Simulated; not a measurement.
**LaIrSi3 (LaSi3Ir-type): exact exchange against the cheap answer**

Aim: see how the gap and pressure of LaIrSi3 (LaSi3Ir-type) move with the amount and range of exact exchange, and what each run costs.

Program: an electronic-structure code. Level of theory: DFT at several levels, plane waves, PAW. These are calculated values, not measurements.

1 further run of the same task is left out (set aside as unsound or not needed). Runs told in other sessions of the task aren't counted.

**1. The system as given**

The structure is tetragonal, space group I4mm (No. 107). The conventional cell has a = 4.273 Å, b = 4.273 Å, c = 9.853 Å, α = 90.00°, β = 90.00°, γ = 90.00°. Around La (site symmetry 4mm) lie 12 Si at 3.14 to 3.36 Å and 5 Ir at 3.38 to 3.40 Å. Si (site symmetry 2mm) is surrounded by 2 Ir at 2.39 Å and 2 Si at 2.59 Å and 4 La at 3.16 to 3.36 Å. Around Si (site symmetry 4mm) lie 1 Ir at 2.38 Å and 4 Si at 2.59 Å and 4 La at 3.14 Å. Ir (site symmetry 4mm) is surrounded by 5 Si at 2.38 to 2.39 Å.

Coordinates:

```
CELL_PARAMETERS angstrom
-2.13653 2.13653 4.92637
2.13653 -2.13653 4.92637
2.13653 2.13653 -4.92637
ATOMIC_POSITIONS crystal
La 0.99894 0.99894 0.00000
Si 0.76276 0.26276 0.50000
Si 0.26276 0.76276 0.50000
Si 0.41152 0.41152 0.00000
Ir 0.65351 0.65351 0.00000
```

At PBE, an earlier run found 2.12 GPa for this cell of 17.990 Å³/atom (8×8×8 mesh), no gap.

The cell stays fixed from here on.

Levels to run, all on a 6×6×6 mesh: PBE; HSE06 form (fraction 0.15, screening 0.3 Å⁻¹); HSE06 form (fraction 0.2); PBE0 form (fraction 0.5). Hardware: 8 threads of Arm Neoverse V2, shared host.

**2. PBE**

The input, input.yaml:

```yaml
crystal:
  lattice:
    - [-2.1365299758, 2.1365299758, 4.9263703542]
    - [2.1365299758, -2.1365299758, 4.9263703542]
    - [2.1365299758, 2.1365299758, -4.9263703542]
  atoms:
    - { symbol: La, position: [-0.0010556108, -0.0010556108, 0.0] }
    - { symbol: Si, position: [0.7627625296, 0.2627625296, 0.5] }
    - { symbol: Si, position: [0.2627625296, 0.7627625296, 0.5] }
    - { symbol: Si, position: [0.4115155587, 0.4115155587, 0.0] }
    - { symbol: Ir, position: [0.6535149928, 0.6535149928, 0.0] }
basis:
  ecutwfc: 420
  ecutrho_ratio: 4
kpoints:
  mp_grid: { grid: [6, 6, 6] }
hamiltonian:
  xc: pbe
scf:
  occupations: { method: gaussian, width: 0.05 }
output:
  forces: true
  stress: true
  eigenvalues: true
  populations: true
  hubbard: { sites: [{ species: La, l: f }] }
  write_density: true
  write_potential: true
  elf: true
  volumetric_format: npy
```

On the command line:

```sh
$ dft run input.yaml --threads 8 --pin off --max-ram 12288MiB --backend cpu --events-out ev --progress --plain --runs-dir out
```

Log:

```text
Warning: RAYON_NUM_THREADS=8 ignored (pool sized by the plan → 8); use --threads N
La: projections on atomic orbitals take those of the free atom [Kr 4d10] 4f0 5s2 5p6 5d1 6s2, of charge +0.00 (hamiltonian.pseudopotentials.projection_atoms); the dataset's partial waves leave at most 1.9e-5 of an orbital's norm unspanned inside its sphere
Engine: dft, aarch64-unknown-linux-gnu
Pseudopotentials: kind: paw
Pseudopotential: La, paw, valence charge 11, recommended cutoff 420 eV (normal), La.paw
Pseudopotential: Si, paw, valence charge 4, recommended cutoff 420 eV (normal), Si.paw
Pseudopotential: Ir, paw, valence charge 17, recommended cutoff 420 eV (normal), Ir.paw
Functional definition: PBE
  parameter kappa = 0.804
  parameter beta = 0.06672455060314922
  exchange = pbe_x(kappa = kappa, mu = beta*pi^2/3)
  correlation = pbe_c(beta = beta)
Crystal: 5 atoms, lattice volume = 89.951 Å³
Basis set: ecut = 420 eV, 1753 PW (Γ), exchange–correlation on 80×80×80 points (8 copies of the dense FFT grid, shifted against one another)
Bands: 25, of which v1, the nominal top of the filled ones, is band 20 counted from 1 (19 counted from 0)
Symmetry: 8 space group operations
Space group: I4mm (ITA 107), of the structure as read, at distance tolerance 4.5e-5 Å
k-points: 30 of 216 (time reversal used)
Non-local potential: La, projectors of the file, l = 0: 3, l = 1: 2, l = 2: 2, l = 3: 3
Non-local potential: Si, projectors of the file, l = 0: 2, l = 1: 2, l = 2: 2
Non-local potential: Ir, projectors of the file, l = 0: 3, l = 1: 2, l = 2: 2, l = 3: 1
PAW form: soft (Blöchl's): semilocal exchange-correlation on the pseudo side does not see the compensation charge
PAW one-centre angular grid: La, 590 points (default); XC on 64 Gauss nodes
PAW one-centre angular grid: Si, 110 points (default); XC on 64 Gauss nodes
PAW one-centre angular grid: Ir, 590 points (default); XC on 64 Gauss nodes
Initial density: superposition of atomic densities (neutral atoms: chi_scale 0, normalization atom), corrected by the library's trained network
Initial wavefunctions: pseudopotential atomic-orbital guess
Functional: x = pbe(κ = 0.804, μ = 0.2195149727645171), c = pbe(β = 0.06672455060314922)
SCF iter   1: F=—  HF=-20097.074963 eV  |F-HF|=—  |Δ(HF+E_count)|=         —  Δρ=3.80e-3  dr2=1.38e-2  ethr=1.77e-3  ⟨swp⟩=5.9  Hψ=3518  notcnv=0
preconditioner: auto → Kerker (q_TF=auto, 2.384 Å⁻¹)  [metal: Δε(μ)=0.032 eV  Ē_g=8.562 eV  σ=0.050 eV  W_gap=0.32  n_scr=14 (ndim 8)  ℏωp=21.4 eV  f_vac=0.000  D(μ)=2.55/eV (n_scr^D=14)]
SCF iter   2: F=—  HF=-20097.074928 eV  |F-HF|=—  |Δ(HF+E_count)|=   3.50e-5  Δρ=2.18e-3  dr2=4.54e-3  ethr=3.44e-5  ⟨swp⟩=2.5  Hψ=1445  notcnv=0  defer=5
SCF iter   3: F=—  HF=-20097.074980 eV  |F-HF|=—  |Δ(HF+E_count)|=   5.21e-5  Δρ=1.08e-3  dr2=1.92e-3  ethr=1.13e-5  ⟨swp⟩=2.0  Hψ=1081  notcnv=0  defer=8
SCF iter   4: F=—  HF=-20097.074697 eV  |F-HF|=—  |Δ(HF+E_count)|=   2.83e-4  Δρ=2.07e-4  dr2=5.50e-5  ethr=4.80e-6  ⟨swp⟩=2.0  Hψ=971  notcnv=0  defer=7
SCF iter   5: F=—  HF=-20097.074702 eV  |F-HF|=—  |Δ(HF+E_count)|=   4.40e-6  Δρ=6.90e-5  dr2=5.23e-6  ethr=1.37e-7  ⟨swp⟩=2.2  Hψ=1171  notcnv=0  defer=10
SCF iter   6: F=—  HF=-20097.074702 eV  |F-HF|=—  |Δ(HF+E_count)|=   8.45e-8  Δρ=2.18e-5  dr2=6.87e-7  ethr=1.31e-8  ⟨swp⟩=2.5  Hψ=1261  notcnv=0  defer=10
SCF iter   7: F=-20097.074702 eV  HF=-20097.074702 eV  |F-HF|=8.28e-9  |Δ(HF+E_count)|=   7.26e-8  Δρ=3.65e-6  dr2=1.78e-8  ethr=2.50e-10  ⟨swp⟩=12.7  Hψ=5642  notcnv=0
SCF 1 converged in 7 iterations: F = -20097.074702 eV  dr2 = 1.78e-8
SCF converged after 7 iterations
Free energy (F): -20097.074702 eV
Harris-Foulkes:  -20097.074702 eV  (|F-HF|=8.28e-9)
Internal energy: -20097.071518 eV  (E = F + TS)
E sigma→0 (E₀):  -20097.073110 eV
Entropy (-TS):   -0.003184 eV (-0.637 meV/atom)
Fermi energy:    13.606448 eV
--- Per-component energies (eV) ---
  E_band       = -206.244362
  E_kinetic    = 942.856789
  E_local      = -2492.614312  (includes V_loc(G=0)·N_el)
  E_nonlocal   = 244.396711
  E_hartree    = 998.259039
  E_xc         = -577.456894
  E_vxc        = -594.118416  (∫ρ·V_xc dr)
  E_paw        = -16178.242026  (= ΣΔE_a)
  E_vpaw       = -303.278242  (= ΣTr[D̂ρ^β])
  E_aug_tail   = 0.000092  (compensation charges beyond the density's cutoff)
  E_ewald      = -3034.270917
  E_smearing   = -0.003184  (= −TS)
  E_closure    = 0.000000  (closes the sum)
  Σ components = -20097.074702   (vs F -20097.074702, Δ=0.00e0)
--- Forces (eV/Å), atoms counted from 1 ---
  atom   1  La    -0.00000000     0.00000000     0.02836911
  atom   2  Si    -0.00000000    -0.00000000    -0.02524587
  atom   3  Si     0.00000000     0.00000000    -0.02524587
  atom   4  Si     0.00000000    -0.00000000     0.06311424
  atom   5  Ir    -0.00000000     0.00000000    -0.04102679
  max |Σ_I F_I| component: 3.52e-5 eV/Å
--- Stress (GPa, compression-positive) ---
        1.937519       0.000000       0.000000
        0.000000       1.937519       0.000000
        0.000000       0.000000       1.925636
  P = ⅓ Tr σ = 1.9336 GPa (19.336 kbar)
--- Band table (eV; the first three rows and the last of 30) ---
  k-point 0: bands = ["-78.6172", "-35.5568", "-35.5568", "-35.5365", "-18.7575", "-2.7557", "-2.4889", "-2.4889", "1.6796", "6.8052", "6.8385", "8.3131", "8.3131", "9.3713", "10.1813", "10.4331", "10.8068", "11.8927", "11.8927", "13.6452", "13.6452", "14.7231", "15.4780", "15.7036", "15.8133"]
  k-point 1: bands = ["-78.6172", "-35.5573", "-35.5573", "-35.5363", "-18.7485", "-2.7370", "-2.6100", "-2.5647", "2.2177", "6.1117", "6.6952", "7.9382", "8.6702", "9.7561", "10.1192", "10.6457", "10.9478", "11.7356", "12.1672", "12.5655", "13.3478", "15.0108", "15.7084", "15.7451", "15.7824"]
  k-point 2: bands = ["-78.6172", "-35.5583", "-35.5583", "-35.5360", "-18.7312", "-2.7814", "-2.7109", "-2.6807", "3.4245", "5.2694", "6.2068", "7.6800", "9.0307", "9.4087", "9.6697", "10.4489", "11.2648", "11.5751", "11.6279", "11.9718", "15.1394", "15.4507", "15.6194", "15.7459", "15.9328"]
  k-point 29: bands = ["-78.6172", "-35.5568", "-35.5568", "-35.5365", "-18.7548", "-2.9581", "-2.4948", "-2.4948", "2.7333", "5.2339", "6.5504", "8.7258", "8.7258", "8.8256", "10.5133", "11.0361", "11.0361", "11.2749", "13.1624", "14.2541", "14.2541", "15.0043", "15.0134", "15.5157", "15.9062"]
--- Löwdin populations: 5 sites ---
  site symbol       q [e]
     0     La     10.9486
     1     Si      3.9802
     2     Si      3.9802
     3     Si      4.0806
     4     Ir     16.6636
  spilling = 0.008671 (of n_electrons = 40.000000)
--- Occupation matrices: 1 shell (Löwdin-built; ε = 2.00e-2, provisional) ---
  La0 f_4F: site group C4v (4mm)
  La0 f_4F -      Tr n = 0.1353  λ = 0.010 0.010 0.021 0.021 0.023 0.023 0.027  [7× z3 0.14 E(0.57)]
  Tr n, λ and their labels are of the run-group-symmetrised matrices; stabiliser: 16 of 16 elements of G0×{1,Θ} (closed), max defect 1.3e-16 at τ = 4.2e-3
```

Run time: 1.8 s. Hardware: 8 threads of Arm Neoverse V2, shared host; peak memory 0.49 GiB.

In short: volume 17.990 Å³/atom, pressure 1.93 GPa, metallic.

The maps below are laid out on this run's own conventional cell (a, b, c = 4.273, 4.273, 9.853 Å).

Density in a lattice plane of the grid's cell (edges 4.27 and 9.85 Å, at 0.000 of the third edge), which holds La and Si and Ir.

Ten even steps from ' ' (0.06 e/Å³) to '@' (8.99 e/Å³):
```
....              ..
                    
                    
                    
..                  
##==..          ..==
@@##..          ..##
**--              --
..                  
                    
                    
                    
                    
                    
                    
                    
                    
                    
....              ..
......          ....
```
Columns run along the first of these edges and rows up along the second, over one cell in 10 and 20 even steps from the bottom left corner. Atoms in the plane (fractional): La at (0.00, 1.00), Si at (0.50, 0.76), Si at (0.50, 0.26), Si at (0.00, 0.41), Ir at (0.00, 0.65).

ELF in the same plane.

Ten even steps from ' ' (0.02) to '@' (0.82):
```
++@@@@::..::..::@@@@
@@##--::**%%**::--##
::..::++%%@@%%++::..
====**##==--==##**==
==--++%%==++==%%++--
%%##==%%%%++%%%%==##
--##==++######++==##
%%##----==--==----##
========::..::======
@@@@##++..  ..++##@@
==++%%**--::--**%%++
++--%%%%%%%%%%%%%%--
==##@@@@@@@@@@@@@@##
######%%++--++%%####
----==++--++--++==--
  ..--****++****--..
..  ..==######==..  
@@%%::..::--::..::%%
**@@%%..  ..  ..%%@@
  ==@@--      --@@==
```
Columns run along the first of these edges and rows up along the second, over one cell in 10 and 20 even steps from the bottom left corner. Atoms in the plane (fractional): La at (0.00, 1.00), Si at (0.50, 0.76), Si at (0.50, 0.26), Si at (0.00, 0.41), Ir at (0.00, 0.65).

Both are smooth fields of the valence electrons: close to the nuclei they are not physical.

Outside the cores ELF peaks at 0.82 on the Si–Si line, 1.0 Å from Si; 0.79 on the Si–Ir line, 0.8 Å from Si.

[end of part 1 of 4]
